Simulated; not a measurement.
# W: a trial structure relaxed, part 2 of 4

The task: take a trial cell of W to zero force and stress.

DFT PBE, scalar-relativistic, plane waves, PAW. The steps go on from the part before.

## Step 3: Coarse relaxation

input.yaml, as its differences from that of step 2:

```diff
@@ -27 +27,6 @@
   eigenvalues: true
+relax:
+  adjacent_minimum: "off"
+  f_tol: 0.04
+  max_steps: 70
+  cell: { stress_tol: 0.4 }
```

Started as:

```console
dft run input.yaml --threads 1 --pin off --max-ram 2560MiB --backend cpu --events-out ev --progress --plain --runs-dir out
```

What it wrote:

```text
Warning: RAYON_NUM_THREADS=1 ignored (pool sized by the plan → 1); use --threads N
Engine: dft, x86_64-unknown-linux-gnu
Pseudopotentials: kind: paw
Pseudopotential: W, paw, valence charge 14, recommended cutoff 420 eV (normal), W.paw
Functional definition: PBE
  parameter kappa = 0.804
  parameter beta = 0.06672455060314922
  exchange = pbe_x(kappa = kappa, mu = beta*pi^2/3)
  correlation = pbe_c(beta = beta)
Crystal: 8 atoms, lattice volume = 130.814 Å³
Basis set: ecut = 420 eV, 2543 PW (Γ), exchange–correlation on 72×72×64 points (8 copies of the dense FFT grid, shifted against one another)
Bands: 68, of which v1, the nominal top of the filled ones, is band 56 counted from 1 (55 counted from 0)
Symmetry: 16 space group operations
Space group: P42/mbc (ITA 135), of the structure as read, at distance tolerance 5.1e-5 Å
k-points: 18 of 64
Non-local potential: W, projectors of the file, l = 0: 3, l = 1: 2, l = 2: 2, l = 3: 1
PAW form: soft (Blöchl's): semilocal exchange-correlation on the pseudo side does not see the compensation charge
PAW one-centre angular grid: W, 590 points (default); XC on 64 Gauss nodes
Initial density: superposition of atomic densities (neutral atoms: chi_scale 0, normalization atom), corrected by the library's trained network
Initial wavefunctions: pseudopotential atomic-orbital guess
Functional: x = pbe(κ = 0.804, μ = 0.2195149727645171), c = pbe(β = 0.06672455060314922)
SCF iter   1: F=—  HF=-83075.968538 eV  |F-HF|=—  |Δ(HF+E_count)|=         —  Δρ=5.02e-3  dr2=9.96e-3  ethr=1.77e-3  ⟨swp⟩=4.2  Hψ=4503  notcnv=0
preconditioner: auto → Kerker (q_TF=auto, 2.659 Å⁻¹)  [metal: Δε(μ)=0.030 eV  Ē_g=4.901 eV  σ=0.100 eV  W_gap=0.17  n_scr=38 (ndim 8)  ℏωp=22.5 eV  f_vac=0.000  D(μ)=6.96/eV (n_scr^D=72)]
SCF iter   2: F=—  HF=-83075.968466 eV  |F-HF|=—  |Δ(HF+E_count)|=   7.15e-5  Δρ=2.93e-3  dr2=3.58e-3  ethr=8.89e-6  ⟨swp⟩=2.0  Hψ=1832  notcnv=0
SCF iter   3: F=—  HF=-83075.969008 eV  |F-HF|=—  |Δ(HF+E_count)|=   5.42e-4  Δρ=2.02e-4  dr2=2.69e-5  ethr=3.19e-6  ⟨swp⟩=1.8  Hψ=1479  notcnv=0
SCF iter   4: F=—  HF=-83075.968866 eV  |F-HF|=—  |Δ(HF+E_count)|=   1.42e-4  Δρ=3.88e-5  dr2=1.29e-6  ethr=2.40e-8  ⟨swp⟩=2.2  Hψ=1930  notcnv=0
iter 5 did not close the SCF: its close was put off for the readings that it lacked (scf_convergence_deferred on its scf_iter line)
SCF iter   5: F=-83075.968866 eV  HF=-83075.968866 eV  |F-HF|=1.74e-8  |Δ(HF+E_count)|=   1.03e-7  Δρ=8.52e-6  dr2=6.38e-8  ethr=1.15e-9  ⟨swp⟩=2.1  Hψ=1349  notcnv=0
SCF iter   6: F=-83075.968866 eV  HF=-83075.968866 eV  |F-HF|=3.78e-10  |Δ(HF+E_count)|=   6.00e-9  Δρ=1.15e-6  dr2=1.38e-9  ethr=5.70e-11  ⟨swp⟩=6.7  Hψ=4500  notcnv=0
SCF 1 converged in 6 iterations: F = -83075.968866 eV  dr2 = 1.38e-9
relax step   1: F+E_penalty+E_count = -83075.96886569 eV  Δ(F+E_penalty+E_count) = +0.000e0 eV  max|allowed force component| = 8.105e-1 eV/Å  Δτ_max = 0.0000 Å  P = +2.705 GPa  Ω = 130.814 Å³  (6 SCF iters, dr2 threshold 1.00e-7 eV, accepted)
Crystal: 8 atoms, lattice volume = 135.362 Å³
Basis set: ecut = 420 eV, 2627 PW (Γ), exchange–correlation on 72×72×64 points (8 copies of the dense FFT grid, shifted against one another)
Initial density: handed on by an earlier stage of this run
Initial wavefunctions: those handed on with the density
iter 1 solved again at ethr=8.45e-4 eV; its pass at ethr=3.10e-3 eV (dr2=9.46e-1 eV) is discarded
SCF iter   1: F=—  HF=-83075.923251 eV  |F-HF|=—  |Δ(HF+E_count)|=         —  Δρ=2.54e-2  dr2=9.51e-1  ethr=8.45e-4  ⟨swp⟩=1.0  Hψ=6575  notcnv=0
preconditioner: auto → Kerker (q_TF=auto, 2.643 Å⁻¹)  [metal: Δε(μ)=0.097 eV  Ē_g=4.767 eV  σ=0.100 eV  W_gap=0.42  n_scr=38 (ndim 8)  ℏωp=22.1 eV  f_vac=0.000  D(μ)=6.34/eV (n_scr^D=48)]
SCF iter   2: F=—  HF=-83075.776941 eV  |F-HF|=—  |Δ(HF+E_count)|=   1.46e-1  Δρ=1.48e-2  dr2=3.57e-1  ethr=8.45e-4  ⟨swp⟩=1.1  Hψ=1228  notcnv=0
SCF iter   3: F=—  HF=-83075.685047 eV  |F-HF|=—  |Δ(HF+E_count)|=   9.19e-2  Δρ=1.61e-3  dr2=2.58e-3  ethr=3.19e-4  ⟨swp⟩=2.1  Hψ=1872  notcnv=0
SCF iter   4: F=—  HF=-83075.684531 eV  |F-HF|=—  |Δ(HF+E_count)|=   5.16e-4  Δρ=2.20e-4  dr2=3.83e-5  ethr=2.30e-6  ⟨swp⟩=2.1  Hψ=1802  notcnv=0
SCF iter   5: F=—  HF=-83075.684429 eV  |F-HF|=—  |Δ(HF+E_count)|=   1.02e-4  Δρ=5.21e-5  dr2=2.88e-6  ethr=3.42e-8  ⟨swp⟩=2.4  Hψ=2054  notcnv=0
SCF iter   6: F=-83075.684428 eV  HF=-83075.684428 eV  |F-HF|=8.56e-9  |Δ(HF+E_count)|=   4.81e-7  Δρ=7.13e-6  dr2=4.41e-8  ethr=7.14e-10  ⟨swp⟩=7.3  Hψ=4779  notcnv=0
SCF 2 converged in 6 iterations: F = -83075.684428 eV  dr2 = 4.41e-8
relax step   2: F+E_penalty+E_count = -83075.68442822 eV  Δ(F+E_penalty+E_count) = +2.844e-1 eV  max|allowed force component| = 1.328e0 eV/Å  Δτ_max = 0.1321 Å  P = -4.343 GPa  Ω = 135.362 Å³  energy of the carried Pulay correction = -1.977e-3 eV  (6 SCF iters, dr2 threshold 8.00e-7 eV, rejected (line search))
Crystal: 8 atoms, lattice volume = 132.288 Å³
Basis set: ecut = 420 eV, 2583 PW (Γ), exchange–correlation on 72×72×64 points (8 copies of the dense FFT grid, shifted against one another)
iter 1 solved again at ethr=2.79e-4 eV; its pass at ethr=3.10e-3 eV (dr2=3.12e-1 eV) is discarded
SCF iter   1: F=—  HF=-83076.211016 eV  |F-HF|=—  |Δ(HF+E_count)|=         —  Δρ=1.67e-2  dr2=3.19e-1  ethr=2.79e-4  ⟨swp⟩=1.0  Hψ=5799  notcnv=0
preconditioner: auto → Kerker (q_TF=auto, 2.654 Å⁻¹)  [metal: Δε(μ)=0.055 eV  Ē_g=4.874 eV  σ=0.100 eV  W_gap=0.30  n_scr=38 (ndim 8)  ℏωp=22.4 eV  f_vac=0.000  D(μ)=4.83/eV (n_scr^D=30)]
SCF iter   2: F=—  HF=-83076.162672 eV  |F-HF|=—  |Δ(HF+E_count)|=   4.83e-2  Δρ=9.78e-3  dr2=1.21e-1  ethr=2.79e-4  ⟨swp⟩=1.0  Hψ=1224  notcnv=0
SCF iter   3: F=—  HF=-83076.132577 eV  |F-HF|=—  |Δ(HF+E_count)|=   3.01e-2  Δρ=9.69e-4  dr2=7.89e-4  ethr=1.08e-4  ⟨swp⟩=2.0  Hψ=1654  notcnv=0
SCF iter   4: F=—  HF=-83076.132524 eV  |F-HF|=—  |Δ(HF+E_count)|=   5.26e-5  Δρ=1.33e-4  dr2=1.33e-5  ethr=7.04e-7  ⟨swp⟩=2.1  Hψ=1851  notcnv=0
SCF iter   5: F=—  HF=-83076.132403 eV  |F-HF|=—  |Δ(HF+E_count)|=   1.22e-4  Δρ=2.98e-5  dr2=9.12e-7  ethr=1.19e-8  ⟨swp⟩=2.2  Hψ=1854  notcnv=0
SCF iter   6: F=—  HF=-83076.132405 eV  |F-HF|=—  |Δ(HF+E_count)|=   2.24e-6  Δρ=3.89e-6  dr2=1.13e-8  ethr=8.15e-10  ⟨swp⟩=2.3  Hψ=1840  notcnv=0
SCF iter   7: F=-83076.132405 eV  HF=-83076.132405 eV  |F-HF|=1.46e-11  |Δ(HF+E_count)|=  1.60e-10  Δρ=7.55e-7  dr2=4.53e-10  ethr=4.57e-12  ⟨swp⟩=6.0  Hψ=4570  notcnv=0
SCF 3 converged in 7 iterations: F = -83076.132405 eV  dr2 = 4.53e-10
relax step   3: F+E_penalty+E_count = -83076.13240487 eV  Δ(F+E_penalty+E_count) = -1.635e-1 eV  max|allowed force component| = 3.858e-2 eV/Å  Δτ_max = 0.0462 Å  P = -0.360 GPa  Ω = 132.288 Å³  energy of the carried Pulay correction = -6.484e-4 eV  (7 SCF iters, accepted)
Crystal: 8 atoms, lattice volume = 131.825 Å³
iter 1 solved again at ethr=2.12e-6 eV; its pass at ethr=3.10e-3 eV (dr2=2.37e-3 eV) is discarded
SCF iter   1: F=—  HF=-83076.135877 eV  |F-HF|=—  |Δ(HF+E_count)|=         —  Δρ=2.05e-3  dr2=2.33e-3  ethr=2.12e-6  ⟨swp⟩=2.7  Hψ=5290  notcnv=0
preconditioner: auto → Kerker (q_TF=auto, 2.655 Å⁻¹)  [metal: Δε(μ)=0.048 eV  Ē_g=4.877 eV  σ=0.100 eV  W_gap=0.26  n_scr=38 (ndim 8)  ℏωp=22.4 eV  f_vac=0.000  D(μ)=6.15/eV (n_scr^D=48)]
SCF iter   2: F=—  HF=-83076.135599 eV  |F-HF|=—  |Δ(HF+E_count)|=   2.77e-4  Δρ=1.19e-3  dr2=8.46e-4  ethr=2.08e-6  ⟨swp⟩=1.0  Hψ=1224  notcnv=0
SCF iter   3: F=—  HF=-83076.135458 eV  |F-HF|=—  |Δ(HF+E_count)|=   1.41e-4  Δρ=1.00e-4  dr2=7.01e-6  ethr=7.55e-7  ⟨swp⟩=2.1  Hψ=2049  notcnv=0
SCF iter   4: F=—  HF=-83076.135348 eV  |F-HF|=—  |Δ(HF+E_count)|=   1.10e-4  Δρ=1.61e-5  dr2=1.22e-7  ethr=7.14e-10  ⟨swp⟩=4.7  Hψ=5340  notcnv=0
iter 5 did not close the SCF: its close was put off for the readings that it lacked (scf_convergence_deferred on its scf_iter line)
SCF iter   5: F=-83076.135348 eV  HF=-83076.135348 eV  |F-HF|=5.09e-10  |Δ(HF+E_count)|=   5.22e-9  Δρ=2.43e-6  dr2=4.70e-9  ethr=1.09e-10  ⟨swp⟩=2.4  Hψ=2202  notcnv=0
SCF iter   6: F=-83076.135348 eV  HF=-83076.135348 eV  |F-HF|=2.91e-11  |Δ(HF+E_count)|=  4.37e-10  Δρ=2.93e-7  dr2=8.81e-11  ethr=4.20e-12  ⟨swp⟩=1.0  Hψ=2943  notcnv=0
SCF 4 converged in 6 iterations: F = -83076.135348 eV  dr2 = 8.81e-11
relax step   4: F+E_penalty+E_count = -83076.13534819 eV  Δ(F+E_penalty+E_count) = -2.943e-3 eV  max|allowed force component| = 3.696e-2 eV/Å  Δτ_max = 0.0105 Å  P = +0.535 GPa  Ω = 131.825 Å³  energy of the carried Pulay correction = -4.453e-4 eV  (6 SCF iters, dr2 threshold 8.00e-7 eV, accepted)
Crystal: 8 atoms, lattice volume = 132.073 Å³
Basis set: ecut = 420 eV, 2599 PW (Γ), exchange–correlation on 72×72×64 points (8 copies of the dense FFT grid, shifted against one another)
iter 1 solved again at ethr=1.16e-6 eV; its pass at ethr=3.10e-3 eV (dr2=1.30e-3 eV) is discarded
SCF iter   1: F=—  HF=-83076.136344 eV  |F-HF|=—  |Δ(HF+E_count)|=         —  Δρ=1.49e-3  dr2=1.24e-3  ethr=1.16e-6  ⟨swp⟩=2.5  Hψ=5221  notcnv=0
preconditioner: auto → Kerker (q_TF=auto, 2.654 Å⁻¹)  [metal: Δε(μ)=0.024 eV  Ē_g=4.860 eV  σ=0.100 eV  W_gap=0.14  n_scr=38 (ndim 8)  ℏωp=22.4 eV  f_vac=0.000  D(μ)=6.30/eV (n_scr^D=48)]
SCF iter   2: F=—  HF=-83076.136211 eV  |F-HF|=—  |Δ(HF+E_count)|=   1.33e-4  Δρ=8.66e-4  dr2=4.53e-4  ethr=1.10e-6  ⟨swp⟩=1.0  Hψ=1224  notcnv=0
SCF iter   3: F=—  HF=-83076.136025 eV  |F-HF|=—  |Δ(HF+E_count)|=   1.86e-4  Δρ=7.52e-5  dr2=5.70e-6  ethr=4.05e-7  ⟨swp⟩=2.1  Hψ=2082  notcnv=0
iter 4 did not close the SCF: its close was put off for the readings that it lacked (scf_convergence_deferred on its scf_iter line)
SCF iter   4: F=-83076.136024 eV  HF=-83076.136024 eV  |F-HF|=2.02e-8  |Δ(HF+E_count)|=   6.45e-7  Δρ=1.38e-5  dr2=1.01e-7  ethr=5.09e-9  ⟨swp⟩=2.0  Hψ=1653  notcnv=0
iter 5 did not close the SCF: its close was put off for the readings that it lacked (scf_convergence_deferred on its scf_iter line)
SCF iter   5: F=-83076.136024 eV  HF=-83076.136024 eV  |F-HF|=7.42e-10  |Δ(HF+E_count)|=   8.12e-9  Δρ=2.21e-6  dr2=4.50e-9  ethr=9.04e-11  ⟨swp⟩=2.3  Hψ=2081  notcnv=0
SCF iter   6: F=-83076.136024 eV  HF=-83076.136024 eV  |F-HF|=1.02e-10  |Δ(HF+E_count)|=  3.78e-10  Δρ=3.54e-7  dr2=1.34e-10  ethr=4.02e-12  ⟨swp⟩=1.4  Hψ=3024  notcnv=0
SCF 5 converged in 6 iterations: F = -83076.136024 eV  dr2 = 1.34e-10
relax step   5: F+E_penalty+E_count = -83076.13602417 eV  Δ(F+E_penalty+E_count) = -6.760e-4 eV  max|allowed force component| = 1.427e-2 eV/Å  Δτ_max = 0.0077 Å  P = -0.115 GPa  Ω = 132.073 Å³  energy of the carried Pulay correction = -5.539e-4 eV  (6 SCF iters, dr2 threshold 8.00e-7 eV, accepted)
Initial wavefunctions: pseudopotential atomic-orbital guess (no wavefunctions were taken with the density)
iter 1 solved again at ethr=5.00e-9 eV; its pass at ethr=3.10e-3 eV (dr2=5.60e-6 eV) is discarded
SCF iter   1: F=—  HF=-83076.136579 eV  |F-HF|=—  |Δ(HF+E_count)|=         —  Δρ=1.11e-4  dr2=4.97e-7  ethr=5.00e-9  ⟨swp⟩=4.4  Hψ=8306  notcnv=0
preconditioner: auto → Kerker (q_TF=auto, 2.654 Å⁻¹)  [metal: Δε(μ)=0.022 eV  Ē_g=4.859 eV  σ=0.100 eV  W_gap=0.12  n_scr=38 (ndim 8)  ℏωp=22.4 eV  f_vac=0.000  D(μ)=6.31/eV (n_scr^D=48)]
SCF iter   2: F=—  HF=-83076.136497 eV  |F-HF|=—  |Δ(HF+E_count)|=   8.23e-5  Δρ=5.65e-5  dr2=1.31e-7  ethr=4.44e-10  ⟨swp⟩=1.6  Hψ=1436  notcnv=0
iter 3 did not close the SCF: its close was put off for the readings that it lacked (scf_convergence_deferred on its scf_iter line)
SCF iter   3: F=-83076.136503 eV  HF=-83076.136503 eV  |F-HF|=1.16e-10  |Δ(HF+E_count)|=   6.39e-6  Δρ=8.57e-7  dr2=2.10e-10  ethr=1.17e-10  ⟨swp⟩=2.0  Hψ=2172  notcnv=0
iter 4 did not close the SCF: its close was put off for the readings that it lacked (scf_convergence_deferred on its scf_iter line)
SCF iter   4: F=-83076.136503 eV  HF=-83076.136503 eV  |F-HF|=1.46e-11  |Δ(HF+E_count)|=  7.28e-11  Δρ=1.85e-7  dr2=1.57e-11  ethr=1.00e-12  ⟨swp⟩=1.0  Hψ=1224  notcnv=0
iter 5 did not close the SCF: its close was put off for the readings that it lacked (scf_convergence_deferred on its scf_iter line)
SCF iter   5: F=-83076.136503 eV  HF=-83076.136503 eV  |F-HF|=0.00e0  |Δ(HF+E_count)|=  4.37e-11  Δρ=2.39e-8  dr2=5.52e-13  ethr=1.00e-12  ⟨swp⟩=1.0  Hψ=1224  notcnv=0
iter 6 did not close the SCF: its close was put off for the readings that it lacked (scf_convergence_deferred on its scf_iter line)
SCF iter   6: F=-83076.136503 eV  HF=-83076.136503 eV  |F-HF|=1.46e-11  |Δ(HF+E_count)|=  4.37e-11  Δρ=4.29e-9  dr2=1.54e-14  ethr=1.00e-12  ⟨swp⟩=1.0  Hψ=1224  notcnv=0
SCF iter   7: F=-83076.136503 eV  HF=-83076.136503 eV  |F-HF|=0.00e0  |Δ(HF+E_count)|=  2.91e-11  Δρ=8.44e-10  dr2=7.49e-16  ethr=1.00e-12  ⟨swp⟩=1.3  Hψ=2594  notcnv=0
SCF 6 converged in 7 iterations: F = -83076.136503 eV  dr2 = 7.49e-16
relax step   6: F+E_penalty+E_count = -83076.13650317 eV  Δ(F+E_penalty+E_count) = -4.790e-4 eV  max|allowed force component| = 1.429e-2 eV/Å  Δτ_max = 0.0000 Å  P = -0.116 GPa  Ω = 132.073 Å³  stress off target by 3.32e-1 GPa  SCF on the basis re-selected at this cell (its energy is not comparable with the rows above)  (7 SCF iters)
basis re-selected at this cell: Δ(F+E_penalty+E_count) = -4.790e-4 eV, ΔP = -0.001 GPa vs the last step (what re-selecting the basis moved, of the pressure what is left beyond the Pulay correction that the steps carried, after the strain that the cell walked since its last selection, with what the two solves' SCF thresholds leave and, on support functions, any second-order correction that the steps lacked; it is no measure of the basis error at this ecutwfc). This SCF's stress stands 3.32e-1 GPa from its target on what of the cell is left free (relax.cell.stress_tol is 4.00e-1 GPa) and its largest allowed force component is 1.43e-2 eV/Å (relax.f_tol is 4.00e-2 eV/Å): within both
SCF converged after 7 iterations
Free energy (F): -83076.136503 eV
Harris-Foulkes:  -83076.136503 eV  (|F-HF|=0.00e0)
Internal energy: -83076.104974 eV  (E = F + TS)
E sigma→0 (E₀):  -83076.120738 eV
Entropy (-TS):   -0.031530 eV (-3.941 meV/atom)
Fermi energy:    21.508768 eV
--- Per-component energies (eV) ---
  E_band       = -758.611244
  E_kinetic    = 3592.953691
  E_local      = -5072.682200  (includes V_loc(G=0)·N_el)
  E_nonlocal   = 5.181083
  E_hartree    = 1810.606845
  E_xc         = -2132.271825
  E_vxc        = -1906.069407  (∫ρ·V_xc dr)
  E_paw        = -68499.550210  (= ΣΔE_a)
  E_vpaw       = -999.207626  (= ΣTr[D̂ρ^β])
  E_aug_tail   = -0.000474  (compensation charges beyond the density's cutoff)
  E_ewald      = -12780.341884
  E_smearing   = -0.031530  (= −TS)
  E_closure    = -0.000000  (closes the sum)
  Σ components = -83076.136503   (vs F -83076.136503, Δ=0.00e0)
--- Forces (eV/Å), atoms counted from 1 ---
  atom   1  W     -0.01373106     0.01429295     0.00000000
  atom   2  W      0.01373106    -0.01429295    -0.00000000
  atom   3  W      0.01429295     0.01373106    -0.00000000
  atom   4  W     -0.01429295    -0.01373106     0.00000000
  atom   5  W     -0.01373106    -0.01429295     0.00000000
  atom   6  W      0.01373106     0.01429295    -0.00000000
  atom   7  W     -0.01429295     0.01373106     0.00000000
  atom   8  W      0.01429295    -0.01373106    -0.00000000
  max |Σ_I F_I| component: 8.33e-17 eV/Å
--- Stress (GPa, compression-positive) ---
       -0.007476      -0.000000       0.000000
       -0.000000      -0.007476      -0.000000
        0.000000      -0.000000      -0.331789
  P = ⅓ Tr σ = -0.1156 GPa (-1.156 kbar)
--- Band table (eV; the first three rows and the last of 18) ---
  k-point 0: bands = ["-52.5134", "-52.4103", "-52.4098", "-52.4098", "-52.4014", "-52.3643", "-52.3167", "-52.3167", "-17.3243", "-17.2920", "-17.2366", "-17.2366", "-17.1689", "-17.1505", "-17.1354", "-16.9726", "-16.8806", "-16.8806", "-16.8170", "-16.8081", "-16.4723", "-16.3364", "-16.3364", "-16.3248", "-16.3248", "-16.2201", "-16.1948", "-16.1948", "-16.1536", "-16.0978", "-16.0978", "-16.0961", "12.2207", "15.5810", "16.0962", "16.0962", "16.4823", "17.0012", "17.0012", "17.2405", "17.6007", "17.6973", "17.7500", "18.2606", "18.2655", "18.2655", "18.7500", "19.1375", "19.1375", "19.3481", "19.3798", "19.8993", "20.1722", "21.3542", "21.7326", "21.8084", "21.8084", "21.9828", "23.5690", "23.5690", "23.6413", "23.7835", "23.7835", "24.0276", "24.1919", "24.7043", "24.7576", "24.7576"]
  k-point 1: bands = ["-52.4984", "-52.4255", "-52.4052", "-52.4052", "-52.3960", "-52.3697", "-52.3213", "-52.3213", "-17.3191", "-17.3191", "-17.2783", "-17.2545", "-17.2450", "-17.1549", "-17.1051", "-17.0388", "-16.8596", "-16.7582", "-16.7582", "-16.6238", "-16.4411", "-16.4411", "-16.4285", "-16.4043", "-16.2677", "-16.2677", "-16.1703", "-16.1703", "-16.1243", "-16.1110", "-16.1110", "-16.1000", "12.9015", "15.4986", "16.0861", "16.0861", "16.3614", "16.4334", "16.5373", "16.5373", "17.2160", "17.7743", "17.7988", "18.5730", "18.5730", "18.9752", "19.0331", "19.3940", "19.9561", "20.2906", "20.2906", "20.3380", "20.4758", "20.5705", "21.1363", "21.5465", "21.8041", "21.8041", "22.1484", "22.7731", "22.7731", "23.4791", "23.5300", "23.5300", "24.2359", "24.3191", "24.6044", "24.6044"]
  k-point 2: bands = ["-52.4620", "-52.4620", "-52.4000", "-52.4000", "-52.3829", "-52.3829", "-52.3265", "-52.3265", "-17.3772", "-17.3772", "-17.3232", "-17.3232", "-17.1600", "-17.1600", "-17.0032", "-17.0032", "-16.7709", "-16.7709", "-16.6216", "-16.6216", "-16.5410", "-16.5410", "-16.4449", "-16.4449", "-16.2387", "-16.2387", "-16.1626", "-16.1626", "-16.1229", "-16.1229", "-16.1093", "-16.1093", "14.5075", "14.5075", "15.5824", "15.5824", "15.8579", "15.8579", "17.1454", "17.1454", "18.2925", "18.2925", "18.3939", "18.3939", "18.6227", "18.6227", "19.0487", "19.0487", "19.6928", "19.6928", "19.8708", "19.8708", "20.7848", "20.7848", "21.4893", "21.4893", "21.7357", "21.7357", "22.4198", "22.4198", "23.1117", "23.1117", "23.7252", "23.7252", "23.8892", "23.8892", "24.3703", "24.3703"]
  k-point 17: bands = ["-52.3982", "-52.3982", "-52.3982", "-52.3982", "-52.3879", "-52.3879", "-52.3879", "-52.3879", "-16.9750", "-16.9750", "-16.9750", "-16.9750", "-16.9515", "-16.9515", "-16.9515", "-16.9515", "-16.7344", "-16.7344", "-16.7344", "-16.7344", "-16.5536", "-16.5536", "-16.5536", "-16.5536", "-16.4114", "-16.4114", "-16.4114", "-16.4114", "-16.3650", "-16.3650", "-16.3650", "-16.3650", "16.7730", "16.7730", "16.7730", "16.7730", "16.8443", "16.8443", "16.8443", "16.8443", "18.6467", "18.6467", "18.6467", "18.6467", "18.7367", "18.7367", "18.7367", "18.7367", "19.6326", "19.6326", "19.6326", "19.6326", "19.6980", "19.6980", "19.6980", "19.6980", "22.5445", "22.5445", "22.5445", "22.5445", "22.9650", "22.9650", "22.9650", "22.9650", "23.3068", "23.3068", "23.3068", "23.3068"]
--- Relaxed structure (5 steps of the walk, 4 accepted, 1 SCFs on fresh bases) ---
  F+E_penalty+E_count = -83076.13650317 eV   max|allowed force component| = 1.429e-2 eV/Å   (the final SCF, on the basis selected at the relaxed cell)
  cell:  # Å, volume = 132.0726 Å³
    - [5.365604320866129, 1.5154184987984606e-34, -3.232895222355474e-33]
    - [1.5154184987984606e-34, 5.365604320866129, 6.314243744993584e-35]
    - [-2.4496676313247628e-33, 5.468004163243137e-35, 4.587491694683754]
  atoms:
    - { symbol: W, position: [0.4471137656247869, 0.7536631015020516, 4.064315330631524e-36] }
    - { symbol: W, position: [0.5528862343752133, 0.2463368984979484, -1.6815247441039497e-35] }
    - { symbol: W, position: [0.7536631015020516, 0.5528862343752133, 0.5000000000000001] }
    - { symbol: W, position: [0.2463368984979484, 0.4471137656247869, 0.5000000000000001] }
    - { symbol: W, position: [0.9471137656247869, 0.7463368984979484, 3.567910154176143e-35] }
    - { symbol: W, position: [0.052886234375213184, 0.2536631015020516, 4.3598162032271506e-36] }
    - { symbol: W, position: [0.7463368984979484, 0.052886234375213184, 0.5000000000000001] }
    - { symbol: W, position: [0.2536631015020516, 0.9471137656247869, 0.5000000000000001] }
```

Wall time 76 s (1 thread of Intel Xeon at 2.70GHz, shared host); peak memory 0.47 GiB.

Relaxation path:

| step | E - E(step 1) (eV/cell) | largest force component (eV/Å) | pressure (GPa) | volume (Å³) |
| --- | --- | --- | --- | --- |
| 1 | 0.0000 | 0.8105 | 2.70 | 130.81 |
| 2 | 0.2844 | 1.3276 | -4.34 | 135.36 |
| 3 | -0.1635 | 0.0386 | -0.36 | 132.29 |
| 4 | -0.1665 | 0.0370 | 0.54 | 131.82 |
| 5 | -0.1672 | 0.0143 | -0.11 | 132.07 |
| 6 | -0.1676 | 0.0143 | -0.12 | 132.07 |

Step 1 is the start. Step 6 repeats the geometry before it on a plane-wave basis chosen anew for that cell, so its energy need not be comparable with the rows above. Step 2 was tried and not accepted.

|  | before | after | change |
| --- | --- | --- | --- |
| a (Å) | 5.326 | 5.366 | +0.7 % |
| b (Å) | 5.326 | 5.366 | +0.7 % |
| c (Å) | 4.612 | 4.587 | -0.5 % |
| volume (Å³/atom) | 16.35 | 16.51 | +1.0 % |
| shortest distance (Å) | 2.663 | 2.683 | +0.7 % |
| space group (0.01 Å) | P4_2/mbc | P4_2/mbc | same |

The run keeps the 16 symmetry operations of the start, so it could not have lowered the symmetry.

(Continued in part 3 of 4.)
